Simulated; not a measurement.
# Nb³⁺ in [Kr] 4d2: an all-electron calculation

Wanted: eigenvalues, radial structure and energy terms of the niobium ion Nb3+.

Method: scalar-relativistic Kohn-Sham, r2SCAN, spin-unpolarised, spherical densities, finite nucleus. Code: a radial shooting solver on a logarithmic mesh, Libxc functionals.

## Step 1: What is computed

```
element            : niobium (Z = 41)
charge             : +3
electrons          : 38
configuration      : [Kr] 4d2
nuclear rms radius : 4.324 fm
```

The outer shells:

Nb³⁺
```
[Kr] core
4d [↑ ][↑ ][  ][  ][  ]
```

## Step 2: The run

The run's settings:

```text
Z 41
configuration [Kr] 4d2 5s0 5p0 4f0 5d0
relativity scalar-relativistic
functional r2scan,r2scan
spin unpolarised
nucleus finite rms 4.324 fm
c 137.035999084
```

Started as:

```sh
python run_ks.py task.json out
```

The same process makes all the runs of this session.

What does the calculation give?

As calculated:

| quantity | value |
| --- | --- |
| total energy | -3818.47307 hartree |
| exchange-correlation share of it | 3.10 % |
| −T/E | 1.0297 |
| highest occupied level | 4d, -30.211 eV |
| most extended occupied level | 4d, <r> = 1.70 bohr |
| radius at density 0.001 e/bohr³ | 3.28 bohr |
| maxima of the radial density | 4 |
| ionisation energy, NIST | 37.61 (exp.) eV |

4 principal shells are occupied and 4 maxima appear in the radial density. Relativity lifts −T/E to 1.030. Minus the highest eigenvalue, 30.211 eV, is 80 % of the tabulated ionisation energy (37.61 eV); the potential of a semilocal functional falls off too fast, so its top eigenvalue is too shallow. Spin polarisation and multiplet splitting are left out.

**Sources of the measured values.**

From NIST: ionisation energy of Nb³⁺ 37.611 ± 0.022 eV.

The run behind this took 0.12 s (wall time) on one thread (processor not recorded).
